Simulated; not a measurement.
# YSi2Pd2: relaxation and properties, part 2 of 3

The task, for YSi2Pd2: relax cell and atoms, compute bands, density of states and charges and compare with the cell as listed.

DFT PBE, scalar-relativistic, plane waves, PAW. The steps go on from the part before.

## 4. The relaxation

The COD entry's cell or inner coordinates are ideal or old and differ from later refinements, so a difference from it is no clean test against experiment.

The input, input.yaml:

```yaml
crystal:
  lattice:
    - [-2.0883098752, 2.0883098752, 4.9465196578]
    - [2.0883098752, -2.0883098752, 4.9465196578]
    - [2.0883098752, 2.0883098752, -4.9465196578]
  atoms:
    - { symbol: "Y", position: [0.0, 0.0, 0.0] }
    - { symbol: Si, position: [0.3818793534, 0.3818793534, 0.0] }
    - { symbol: Si, position: [0.6181206466, 0.6181206466, 0.0] }
    - { symbol: Pd, position: [0.75, 0.25, 0.5] }
    - { symbol: Pd, position: [0.25, 0.75, 0.5] }
basis:
  ecutwfc: 420
kpoints:
  mp_grid: { grid: [12, 12, 12] }
hamiltonian:
  xc: pbe
scf:
  occupations: { method: gaussian, width: 0.1 }
output:
  forces: true
  stress: true
  eigenvalues: true
  write_density: true
  write_potential: true
  elf: true
  volumetric_format: npy
relax:
  adjacent_minimum: "off"
  f_tol: 0.005
  max_steps: 80
  cell: { stress_tol: 0.05 }
```

The run is started by

```console
$ dft run input.yaml --threads 1 --pin off --max-ram 2560MiB --backend cpu --events-out ev --progress --plain --runs-dir out
```

The log of the run:

```text
Warning: RAYON_NUM_THREADS=1 ignored (pool sized by the plan → 1); use --threads N
Engine: dft, aarch64-unknown-linux-gnu
Pseudopotentials: kind: paw
Pseudopotential: Y, paw, valence charge 11, recommended cutoff 420 eV (normal), Y.paw
Pseudopotential: Si, paw, valence charge 4, recommended cutoff 420 eV (normal), Si.paw
Pseudopotential: Pd, paw, valence charge 18, recommended cutoff 420 eV (normal), Pd.paw
Functional definition: PBE
  parameter kappa = 0.804
  parameter beta = 0.06672455060314922
  exchange = pbe_x(kappa = kappa, mu = beta*pi^2/3)
  correlation = pbe_c(beta = beta)
Crystal: 5 atoms, lattice volume = 86.288 Å³
Basis set: ecut = 420 eV, 1661 PW (Γ), exchange–correlation on 80×80×80 points (8 copies of the dense FFT grid, shifted against one another)
Bands: 33, of which v1, the nominal top of the filled ones, is band 28 counted from 1 (27 counted from 0)
Symmetry: 16 space group operations
Space group: I4/mmm (ITA 139), of the structure as read, at distance tolerance 4.4e-5 Å
k-points: 163 of 1728
Non-local potential: Y, projectors of the file, l = 0: 3, l = 1: 2, l = 2: 2, l = 3: 1
Non-local potential: Si, projectors of the file, l = 0: 2, l = 1: 2, l = 2: 2
Non-local potential: Pd, projectors of the file, l = 0: 2, l = 1: 2, l = 2: 2, l = 3: 1
PAW form: soft (Blöchl's): semilocal exchange-correlation on the pseudo side does not see the compensation charge
PAW one-centre angular grid: Y, 590 points (default); XC on 64 Gauss nodes
PAW one-centre angular grid: Si, 110 points (default); XC on 64 Gauss nodes
PAW one-centre angular grid: Pd, 590 points (default); XC on 64 Gauss nodes
Initial density: superposition of atomic densities (neutral atoms: chi_scale 0, normalization atom), corrected by the library's trained network
Initial wavefunctions: pseudopotential atomic-orbital guess
Functional: x = pbe(κ = 0.804, μ = 0.2195149727645171), c = pbe(β = 0.06672455060314922)
SCF iter   1: F=—  HF=-19070.744407 eV  |F-HF|=—  |Δ(HF+E_count)|=         —  Δρ=2.23e-3  dr2=4.23e-3  ethr=1.77e-3  ⟨swp⟩=5.4  Hψ=21510  notcnv=0
preconditioner: auto → Kerker (q_TF=auto, 2.531 Å⁻¹)  [metal: Δε(μ)=0.005 eV  Ē_g=9.686 eV  σ=0.100 eV  W_gap=0.03  n_scr=30 (ndim 8)  ℏωp=24.3 eV  f_vac=0.000  D(μ)=2.02/eV (n_scr^D=10)]
SCF iter   2: F=—  HF=-19070.744775 eV  |F-HF|=—  |Δ(HF+E_count)|=   3.68e-4  Δρ=1.09e-3  dr2=1.03e-3  ethr=7.69e-6  ⟨swp⟩=2.3  Hψ=8970  notcnv=0
SCF iter   3: F=—  HF=-19070.744854 eV  |F-HF|=—  |Δ(HF+E_count)|=   7.91e-5  Δρ=6.21e-4  dr2=4.19e-4  ethr=1.87e-6  ⟨swp⟩=1.0  Hψ=5248  notcnv=0
SCF iter   4: F=—  HF=-19070.744844 eV  |F-HF|=—  |Δ(HF+E_count)|=   1.05e-5  Δρ=1.31e-4  dr2=2.77e-5  ethr=7.61e-7  ⟨swp⟩=2.0  Hψ=7607  notcnv=0
SCF iter   5: F=—  HF=-19070.744840 eV  |F-HF|=—  |Δ(HF+E_count)|=   4.27e-6  Δρ=3.84e-5  dr2=1.14e-6  ethr=5.03e-8  ⟨swp⟩=2.0  Hψ=8117  notcnv=0
SCF iter   6: F=-19070.744840 eV  HF=-19070.744840 eV  |F-HF|=2.54e-8  |Δ(HF+E_count)|=   8.59e-8  Δρ=7.69e-6  dr2=6.39e-8  ethr=1.82e-10  ⟨swp⟩=8.3  Hψ=36460  notcnv=0
SCF 1 converged in 6 iterations: F = -19070.744840 eV  dr2 = 6.39e-8
relax step   1: F+E_penalty+E_count = -19070.74483967 eV  Δ(F+E_penalty+E_count) = +0.000e0 eV  max|allowed force component| = 8.892e-2 eV/Å  Δτ_max = 0.0000 Å  P = -0.042 GPa  Ω = 86.288 Å³  (6 SCF iters, dr2 threshold 1.00e-7 eV, accepted)
Crystal: 5 atoms, lattice volume = 86.087 Å³
Basis set: ecut = 420 eV, 1669 PW (Γ), exchange–correlation on 80×80×80 points (8 copies of the dense FFT grid, shifted against one another)
Initial density: handed on by an earlier stage of this run
Initial wavefunctions: those handed on with the density
iter 1 solved again at ethr=5.15e-6 eV; its pass at ethr=3.10e-3 eV (dr2=2.83e-3 eV) is discarded
SCF iter   1: F=—  HF=-19070.748260 eV  |F-HF|=—  |Δ(HF+E_count)|=         —  Δρ=1.28e-3  dr2=2.59e-3  ethr=5.15e-6  ⟨swp⟩=1.3  Hψ=26102  notcnv=0
preconditioner: auto → Kerker (q_TF=auto, 2.532 Å⁻¹)  [metal: Δε(μ)=0.012 eV  Ē_g=9.674 eV  σ=0.100 eV  W_gap=0.07  n_scr=32 (ndim 8)  ℏωp=24.3 eV  f_vac=0.000  D(μ)=2.09/eV (n_scr^D=10)]
SCF iter   2: F=—  HF=-19070.747912 eV  |F-HF|=—  |Δ(HF+E_count)|=   3.49e-4  Δρ=6.44e-4  dr2=4.76e-4  ethr=4.72e-6  ⟨swp⟩=2.3  Hψ=7020  notcnv=0
SCF iter   3: F=—  HF=-19070.747822 eV  |F-HF|=—  |Δ(HF+E_count)|=   8.97e-5  Δρ=2.92e-4  dr2=1.99e-4  ethr=8.66e-7  ⟨swp⟩=2.3  Hψ=9141  notcnv=0
SCF iter   4: F=—  HF=-19070.747782 eV  |F-HF|=—  |Δ(HF+E_count)|=   4.04e-5  Δρ=8.42e-5  dr2=5.23e-6  ethr=3.62e-7  ⟨swp⟩=2.1  Hψ=7397  notcnv=0
SCF iter   5: F=-19070.747781 eV  HF=-19070.747781 eV  |F-HF|=1.06e-7  |Δ(HF+E_count)|=   1.07e-6  Δρ=1.85e-5  dr2=3.05e-7  ethr=9.09e-10  ⟨swp⟩=7.4  Hψ=37418  notcnv=0
SCF 2 converged in 5 iterations: F = -19070.747781 eV  dr2 = 3.05e-7
relax step   2: F+E_penalty+E_count = -19070.74778058 eV  Δ(F+E_penalty+E_count) = -2.941e-3 eV  max|allowed force component| = 5.177e-2 eV/Å  Δτ_max = 0.0082 Å  P = +0.109 GPa  Ω = 86.087 Å³  energy of the carried Pulay correction = +4.750e-5 eV  (5 SCF iters, dr2 threshold 5.00e-7 eV, accepted)
Crystal: 5 atoms, lattice volume = 86.173 Å³
iter 1 solved again at ethr=1.85e-7 eV; its pass at ethr=3.10e-3 eV (dr2=1.02e-4 eV) is discarded
SCF iter   1: F=—  HF=-19070.747999 eV  |F-HF|=—  |Δ(HF+E_count)|=         —  Δρ=3.40e-4  dr2=9.26e-5  ethr=1.85e-7  ⟨swp⟩=2.0  Hψ=24520  notcnv=0
preconditioner: auto → Kerker (q_TF=auto, 2.532 Å⁻¹)  [metal: Δε(μ)=0.014 eV  Ē_g=9.677 eV  σ=0.100 eV  W_gap=0.08  n_scr=32 (ndim 8)  ℏωp=24.3 eV  f_vac=0.000  D(μ)=2.10/eV (n_scr^D=10)]
SCF iter   2: F=—  HF=-19070.747981 eV  |F-HF|=—  |Δ(HF+E_count)|=   1.74e-5  Δρ=1.75e-4  dr2=1.78e-5  ethr=1.68e-7  ⟨swp⟩=2.0  Hψ=7442  notcnv=0
SCF iter   3: F=—  HF=-19070.747979 eV  |F-HF|=—  |Δ(HF+E_count)|=   2.09e-6  Δρ=8.92e-5  dr2=5.86e-6  ethr=3.24e-8  ⟨swp⟩=2.1  Hψ=8931  notcnv=0
SCF iter   4: F=—  HF=-19070.747978 eV  |F-HF|=—  |Δ(HF+E_count)|=   1.06e-6  Δρ=1.38e-5  dr2=2.38e-7  ethr=1.07e-8  ⟨swp⟩=2.0  Hψ=7766  notcnv=0
SCF iter   5: F=-19070.747978 eV  HF=-19070.747978 eV  |F-HF|=8.18e-9  |Δ(HF+E_count)|=   2.34e-8  Δρ=3.89e-6  dr2=1.39e-8  ethr=3.05e-10  ⟨swp⟩=7.5  Hψ=30135  notcnv=0
SCF 3 converged in 5 iterations: F = -19070.747978 eV  dr2 = 1.39e-8
relax step   3: F+E_penalty+E_count = -19070.74797794 eV  Δ(F+E_penalty+E_count) = -1.974e-4 eV  max|allowed force component| = 5.553e-3 eV/Å  Δτ_max = 0.0035 Å  P = -0.084 GPa  Ω = 86.173 Å³  energy of the carried Pulay correction = +2.714e-5 eV  (5 SCF iters, dr2 threshold 1.67e-7 eV, accepted)
Crystal: 5 atoms, lattice volume = 86.098 Å³
iter 1 solved again at ethr=2.48e-7 eV; its pass at ethr=3.10e-3 eV (dr2=1.36e-4 eV) is discarded
SCF iter   1: F=—  HF=-19070.748040 eV  |F-HF|=—  |Δ(HF+E_count)|=         —  Δρ=2.50e-4  dr2=1.47e-4  ethr=2.48e-7  ⟨swp⟩=1.0  Hψ=19954  notcnv=0
preconditioner: auto → Kerker (q_TF=auto, 2.532 Å⁻¹)  [metal: Δε(μ)=0.014 eV  Ē_g=9.677 eV  σ=0.100 eV  W_gap=0.08  n_scr=32 (ndim 8)  ℏωp=24.3 eV  f_vac=0.000  D(μ)=2.11/eV (n_scr^D=10)]
SCF iter   2: F=—  HF=-19070.748023 eV  |F-HF|=—  |Δ(HF+E_count)|=   1.65e-5  Δρ=1.03e-4  dr2=1.50e-5  ethr=2.48e-7  ⟨swp⟩=2.0  Hψ=7033  notcnv=0
SCF iter   3: F=—  HF=-19070.748012 eV  |F-HF|=—  |Δ(HF+E_count)|=   1.11e-5  Δρ=4.64e-5  dr2=6.73e-6  ethr=2.72e-8  ⟨swp⟩=2.0  Hψ=7727  notcnv=0
SCF iter   4: F=—  HF=-19070.748010 eV  |F-HF|=—  |Δ(HF+E_count)|=   1.69e-6  Δρ=9.16e-6  dr2=1.05e-7  ethr=1.22e-8  ⟨swp⟩=2.0  Hψ=7712  notcnv=0
SCF iter   5: F=-19070.748010 eV  HF=-19070.748010 eV  |F-HF|=3.37e-9  |Δ(HF+E_count)|=   2.17e-8  Δρ=2.46e-6  dr2=7.83e-9  ethr=5.39e-11  ⟨swp⟩=7.8  Hψ=31505  notcnv=0
SCF 4 converged in 5 iterations: F = -19070.748010 eV  dr2 = 7.83e-9
relax step   4: F+E_penalty+E_count = -19070.74801040 eV  Δ(F+E_penalty+E_count) = -3.246e-5 eV  max|allowed force component| = 3.963e-3 eV/Å  Δτ_max = 0.0006 Å  P = +0.026 GPa  Ω = 86.098 Å³  energy of the carried Pulay correction = +4.482e-5 eV  (5 SCF iters, dr2 threshold 2.96e-8 eV, accepted)
Initial wavefunctions: pseudopotential atomic-orbital guess (no wavefunctions were taken with the density)
iter 1 solved again at ethr=5.58e-8 eV; its pass at ethr=3.10e-3 eV (dr2=3.07e-5 eV) is discarded
SCF iter   1: F=—  HF=-19070.747961 eV  |F-HF|=—  |Δ(HF+E_count)|=         —  Δρ=3.72e-5  dr2=6.41e-8  ethr=5.58e-8  ⟨swp⟩=3.1  Hψ=35515  notcnv=0
preconditioner: auto → Kerker (q_TF=auto, 2.532 Å⁻¹)  [metal: Δε(μ)=0.014 eV  Ē_g=9.680 eV  σ=0.100 eV  W_gap=0.08  n_scr=32 (ndim 8)  ℏωp=24.3 eV  f_vac=0.000  D(μ)=2.10/eV (n_scr^D=10)]
SCF iter   2: F=—  HF=-19070.747964 eV  |F-HF|=—  |Δ(HF+E_count)|=   2.89e-6  Δρ=1.88e-5  dr2=1.81e-8  ethr=1.16e-10  ⟨swp⟩=2.0  Hψ=9330  notcnv=0
SCF iter   3: F=—  HF=-19070.747965 eV  |F-HF|=—  |Δ(HF+E_count)|=   1.09e-6  Δρ=1.07e-6  dr2=9.36e-10  ethr=3.28e-11  ⟨swp⟩=2.5  Hψ=9015  notcnv=0
SCF iter   4: F=—  HF=-19070.747965 eV  |F-HF|=—  |Δ(HF+E_count)|=   1.07e-9  Δρ=6.40e-7  dr2=6.53e-10  ethr=1.70e-12  ⟨swp⟩=2.1  Hψ=7915  notcnv=0
SCF iter   5: F=—  HF=-19070.747965 eV  |F-HF|=—  |Δ(HF+E_count)|=  1.64e-10  Δρ=2.38e-7  dr2=5.56e-11  ethr=1.19e-12  ⟨swp⟩=2.0  Hψ=7112  notcnv=0
SCF iter   6: F=-19070.747965 eV  HF=-19070.747965 eV  |F-HF|=7.28e-12  |Δ(HF+E_count)|=  5.46e-11  Δρ=6.30e-8  dr2=1.76e-12  ethr=1.00e-12  ⟨swp⟩=5.0  Hψ=22148  notcnv=0
SCF 5 converged in 6 iterations: F = -19070.747965 eV  dr2 = 1.76e-12
relax step   5: F+E_penalty+E_count = -19070.74796530 eV  Δ(F+E_penalty+E_count) = +4.510e-5 eV  max|allowed force component| = 3.905e-3 eV/Å  Δτ_max = 0.0000 Å  P = +0.026 GPa  Ω = 86.098 Å³  stress off target by 3.71e-2 GPa  SCF on the basis re-selected at this cell (its energy is not comparable with the rows above)  (6 SCF iters)
basis re-selected at this cell: Δ(F+E_penalty+E_count) = +4.510e-5 eV, ΔP = +0.000 GPa vs the last step (what re-selecting the basis moved, of the pressure what is left beyond the Pulay correction that the steps carried, after the strain that the cell walked since its last selection, with what the two solves' SCF thresholds leave and, on support functions, any second-order correction that the steps lacked; it is no measure of the basis error at this ecutwfc). This SCF's stress stands 3.71e-2 GPa from its target on what of the cell is left free (relax.cell.stress_tol is 5.00e-2 GPa) and its largest allowed force component is 3.90e-3 eV/Å (relax.f_tol is 5.00e-3 eV/Å): within both
SCF converged after 6 iterations
Free energy (F): -19070.747965 eV
Harris-Foulkes:  -19070.747965 eV  (|F-HF|=7.28e-12)
Internal energy: -19070.737444 eV  (E = F + TS)
E sigma→0 (E₀):  -19070.742704 eV
Entropy (-TS):   -0.010522 eV (-2.104 meV/atom)
Fermi energy:    14.111525 eV
--- Per-component energies (eV) ---
  E_band       = -517.925730
  E_kinetic    = 1417.825419
  E_local      = -6042.466723  (includes V_loc(G=0)·N_el)
  E_nonlocal   = 531.013398
  E_hartree    = 2506.811854
  E_xc         = -625.533224
  E_vxc        = -721.974909  (∫ρ·V_xc dr)
  E_paw        = -11350.349153  (= ΣΔE_a)
  E_vpaw       = -715.947082  (= ΣTr[D̂ρ^β])
  E_aug_tail   = 0.000381  (compensation charges beyond the density's cutoff)
  E_ewald      = -5508.039396
  E_smearing   = -0.010522  (= −TS)
  E_closure    = -0.000000  (closes the sum)
  Σ components = -19070.747965   (vs F -19070.747965, Δ=0.00e0)
--- Forces (eV/Å), atoms counted from 1 ---
  atom   1  Y     -0.00000000     0.00000000     0.00000000
  atom   2  Si    -0.00000000    -0.00000000    -0.00390451
  atom   3  Si    -0.00000000     0.00000000     0.00390451
  atom   4  Pd    -0.00000000     0.00000000     0.00000000
  atom   5  Pd    -0.00000000     0.00000000     0.00000000
  max |Σ_I F_I| component: 4.16e-17 eV/Å
--- Stress (GPa, compression-positive) ---
        0.020996      -0.000000       0.000000
       -0.000000       0.020996      -0.000000
        0.000000      -0.000000       0.037067
  P = ⅓ Tr σ = 0.0264 GPa (0.264 kbar)
--- Band table (eV; the first three rows and the last of 163) ---
  k-point 0: bands = ["-70.9193", "-70.9044", "-36.6976", "-36.6976", "-36.6588", "-36.6377", "-36.5984", "-36.5984", "-28.4638", "-8.4989", "-8.4295", "-8.4295", "3.4535", "6.5525", "7.9501", "9.1743", "9.1743", "9.2460", "10.9280", "10.9280", "10.9380", "11.2440", "11.6829", "11.7987", "12.7929", "13.0609", "13.0609", "13.7457", "15.5251", "15.5251", "16.6708", "17.7263", "17.8563"]
  k-point 1: bands = ["-70.9188", "-70.9049", "-36.6984", "-36.6904", "-36.6580", "-36.6384", "-36.6059", "-36.5978", "-28.4634", "-8.4980", "-8.4357", "-8.4341", "3.5616", "6.5854", "8.0578", "9.0201", "9.2436", "9.3657", "10.4553", "10.8981", "11.1828", "11.4257", "11.6552", "11.7066", "12.1453", "13.0777", "13.4310", "13.5557", "14.8091", "15.8943", "17.0515", "17.8777", "18.5097"]
  k-point 2: bands = ["-70.9174", "-70.9063", "-36.7006", "-36.6706", "-36.6561", "-36.6403", "-36.6264", "-36.5961", "-28.4621", "-8.4954", "-8.4518", "-8.4468", "3.8557", "6.6730", "8.2975", "8.8147", "9.4421", "9.5793", "10.0960", "10.6083", "11.0762", "11.4465", "11.4743", "11.5173", "11.7919", "13.0984", "13.2194", "13.6416", "14.1002", "16.7019", "17.2845", "17.8101", "18.0198"]
  k-point 162: bands = ["-70.9193", "-70.9044", "-36.6976", "-36.6976", "-36.6590", "-36.6377", "-36.5984", "-36.5984", "-28.4632", "-8.5113", "-8.4283", "-8.4283", "4.3894", "5.1158", "8.1645", "9.1790", "9.1790", "9.2787", "9.9820", "10.6111", "10.7008", "10.7008", "11.8044", "12.7927", "13.0741", "13.0741", "14.0973", "14.8935", "16.4001", "17.1774", "17.1774", "17.4292", "17.9894"]
--- Relaxed structure (4 steps of the walk, 4 accepted, 1 SCFs on fresh bases) ---
  F+E_penalty+E_count = -19070.74796530 eV   max|allowed force component| = 3.905e-3 eV/Å   (the final SCF, on the basis selected at the relaxed cell)
  cell:  # Å, volume = 86.0980 Å³
    - [-2.0777305696650066, 2.0777305696650066, 4.986024246916584]
    - [2.0777305696650066, -2.0777305696650066, 4.986024246916584]
    - [2.0777305696650066, 2.0777305696650066, -4.986024246916584]
  atoms:
    - { symbol: Y, position: [-2.6302182079293577e-20, -2.6302182079293552e-20, 2.4064788029382602e-35] }
    - { symbol: Si, position: [0.3831207520506789, 0.3831207520506789, -2.6507475151876215e-35] }
    - { symbol: Si, position: [0.616879247949321, 0.616879247949321, -3.5963363663494716e-35] }
    - { symbol: Pd, position: [0.75, 0.25, 0.5] }
    - { symbol: Pd, position: [0.25, 0.75, 0.5] }
```

Run time: 2.1 min. Hardware: 1 thread of Arm Neoverse V2, shared host; peak memory 0.63 GiB.

Relaxation path:

```csv
step,energy from step 1 (eV/cell),largest force component (eV/Å),pressure (GPa),volume (Å³)
1,0.0000,0.0889,-0.04,86.29
2,-0.0029,0.0518,0.11,86.09
3,-0.0031,0.0056,-0.08,86.17
4,-0.0032,0.0040,0.03,86.10
5,-0.0031,0.0039,0.03,86.10
```

Step 1 is the start. Step 5 repeats the geometry before it on a plane-wave basis chosen anew for that cell, so its energy need not be comparable with the rows above.

Lengths and angles in the start's conventional setting:

|  | before | after | change |
| --- | --- | --- | --- |
| a (Å) | 4.177 | 4.155 | -0.5 % |
| b (Å) | 4.177 | 4.155 | -0.5 % |
| c (Å) | 9.893 | 9.972 | +0.8 % |
| volume (Å³/atom) | 17.26 | 17.22 | -0.2 % |
| shortest distance (Å) | 2.337 | 2.331 | -0.3 % |
| space group (0.01 Å) | I4/mmm | I4/mmm | same |

The run keeps the 16 symmetry operations of the start, so it could not have lowered the symmetry.

Axes a, b and c in the maps are those of this run's conventional cell (a, b, c = 4.155, 4.155, 9.972 Å).

Density in a lattice plane of the grid's cell (edges 4.16 and 9.97 Å, at 0.000 of the third edge), which holds Y and Si and Pd.

Values in e/Å³, 12 rows by 6 columns:
```
 1.20  0.39  0.12  0.13  0.12  0.39
 0.09  0.13  0.52  1.95  0.52  0.13
 0.18  0.26  3.84 13.70  3.84  0.26
 0.24  0.43  0.61  1.95  0.61  0.43
 0.17  0.36  0.19  0.13  0.19  0.36
 0.52  0.32  0.12  0.07  0.12  0.32
 0.17  0.36  0.19  0.13  0.19  0.36
 0.24  0.43  0.61  1.95  0.61  0.43
 0.18  0.26  3.84 13.70  3.84  0.26
 0.09  0.13  0.52  1.95  0.52  0.13
 1.20  0.39  0.12  0.13  0.12  0.39
 3.09  2.04  0.12  0.07  0.12  2.04
```
Columns run along the first of these edges and rows up along the second, over one cell in 6 and 12 even steps from the bottom left corner. Atoms in the plane (fractional): Y at (0.00, 0.00), Si at (0.00, 0.38), Si at (0.00, 0.62), Pd at (0.50, 0.75), Pd at (0.50, 0.25).

ELF in the same plane.

Values, 12 rows by 6 columns:
```
0.75 0.34 0.17 0.28 0.17 0.33
0.08 0.20 0.27 0.43 0.27 0.20
0.36 0.28 0.49 0.25 0.49 0.28
0.26 0.66 0.29 0.43 0.29 0.66
0.27 0.57 0.50 0.28 0.50 0.57
0.84 0.71 0.35 0.15 0.35 0.71
0.27 0.57 0.50 0.28 0.50 0.57
0.26 0.66 0.29 0.43 0.29 0.66
0.36 0.28 0.49 0.25 0.49 0.28
0.08 0.20 0.27 0.43 0.27 0.20
0.75 0.33 0.17 0.28 0.17 0.34
0.34 0.83 0.06 0.15 0.06 0.83
```
Columns run along the first of these edges and rows up along the second, over one cell in 6 and 12 even steps from the bottom left corner. Atoms in the plane (fractional): Y at (0.00, 0.00), Si at (0.00, 0.38), Si at (0.00, 0.62), Pd at (0.50, 0.75), Pd at (0.50, 0.25).

Both are smooth fields of the valence electrons: close to the nuclei they are not physical.

Maxima of ELF outside the ion cores: 0.84 on the Si–Si line, 1.2 Å from Si; 0.71 on the Si–Pd line, 0.9 Å from Si; 0.70 beside Si, off the lines to its neighbours, 0.9 Å from Si.

## 5. Changing settings: mp_grid.grid [18, 18, 18], mp_grid.shift [0.5, 0.5, 0.5]

The input, input.yaml:

```yaml
crystal:
  lattice:
    - [-2.0777305697, 2.0777305697, 4.9860242469]
    - [2.0777305697, -2.0777305697, 4.9860242469]
    - [2.0777305697, 2.0777305697, -4.9860242469]
  atoms:
    - { symbol: "Y", position: [0.0, 0.0, 0.0] }
    - { symbol: Si, position: [0.3831207521, 0.3831207521, 0.0] }
    - { symbol: Si, position: [0.6168792479, 0.6168792479, 0.0] }
    - { symbol: Pd, position: [0.75, 0.25, 0.5] }
    - { symbol: Pd, position: [0.25, 0.75, 0.5] }
basis:
  ecutwfc: 420
kpoints:
  mp_grid: { grid: [18, 18, 18], shift: [0.5, 0.5, 0.5] }
hamiltonian:
  xc: pbe
scf:
  occupations: { method: gaussian, width: 0.1 }
output:
  forces: true
  eigenvalues: true
  stress: true
```

The run is started by

```console
$ dft run input.yaml --threads 1 --pin off --max-ram 2560MiB --backend cpu --events-out ev --progress --plain --runs-dir out
```

The log of the run, cut to the lines that bear on the results:

```text
Warning: RAYON_NUM_THREADS=1 ignored (pool sized by the plan → 1); use --threads N
[...]
[... 5 set-up lines as earlier in the session ...]
[...]
Crystal: 5 atoms, lattice volume = 86.098 Å³
[...]
  atom   2  Si    -0.00000000    -0.00000000     0.00049945
  atom   3  Si    -0.00000000    -0.00000000    -0.00049945
  atom   4  Pd     0.00000000    -0.00000000     0.00000000
  atom   5  Pd     0.00000000     0.00000000     0.00000000
[...]
--- Stress (GPa, compression-positive) ---
       -0.010195      -0.000000       0.000000
       -0.000000      -0.010195       0.000000
       -0.000000       0.000000       0.089014
  P = ⅓ Tr σ = 0.0229 GPa (0.229 kbar)
--- Band table (eV; the first three rows and the last of 475) ---
[...]
```

Wall time 54 s (1 thread of Arm Neoverse V2, shared host); peak memory 1.1 GiB.

```tsv
run	ending	energy change	pressure (GPa)	gap (eV)	force (eV/Å)	cycles	time
step 4	converged	0	0.0	0.00	0.00	-	2.1 min
variant	converged	+0.2 meV/atom	0.0	0.00	0.00	6	54 s
```

Changing the k-point mesh leaves the energy as it was (+0.2 meV/atom).

(Continued in part 3 of 3.)
